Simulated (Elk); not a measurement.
# DyN under changes of volume

One of the cells (15.046 Å³/atom); the others are scaled copies at fixed shape and fractional positions:

```
CELL_PARAMETERS angstrom
0.00000 2.46874 2.46874
2.46874 0.00000 2.46874
2.46874 2.46874 0.00000
ATOMIC_POSITIONS crystal
Dy 0.00000 0.00000 0.00000
N 0.50000 0.50000 0.50000
```

- Program: Elk 11.2.3 (patched build)
- Functional: PBEsol
- Potentials or basis: APW+lo converged
- rgkmax: 10
- k mesh: 9 × 9 × 9
- Occupations: fermi-dirac, width 0.05 eV
- Spin: collinear spin, ferromagnetic start
- Seed fields in the spheres: [5.0, 0.0] a.u.

| volume (Å³/atom) | energy over the lowest point (meV/atom) | moment (μB per cell) |
| --- | --- | --- |
| 13.866 | 0.00 | 5.03 |
| 14.161 | 2.55 | 5.02 |
| 14.456 | 10.46 | 5.02 |
| 15.046 | ? | ? |
| 15.341 | 61.82 | 5.01 |
| 15.636 | 86.60 | 5.01 |

Q: What does the run at 15.046 Å³/atom give?

A: Energy over the lowest point 40.59 meV/atom; moment 5.02 μB per cell.

Worked out: A Birch-Murnaghan fit of order 3 (a polynomial in V^(-2/3)) to the other rows has its minimum at 13.89 Å³/atom with B0 = V·E''(V) = 153 GPa and B' = 4.0. It gives 40.59 meV/atom at 15.046 Å³/atom, against the run's 40.59. 

Energies are extrapolated to zero smearing.

Caveats: no other magnetic states were tried; the magnetic or orbital state may not be the lowest; without U or exact exchange the f levels are misplaced, which can shift volumes.

Timing: 6 timed runs behind this (PBEsol equation of state; inputs of 2 atoms) took 80 to 96 s of wall time each (median 91 s), on 4 threads of Arm Neoverse V2. Launch command: `OMP_NUM_THREADS=4 elk`. The hosts were shared with other jobs.
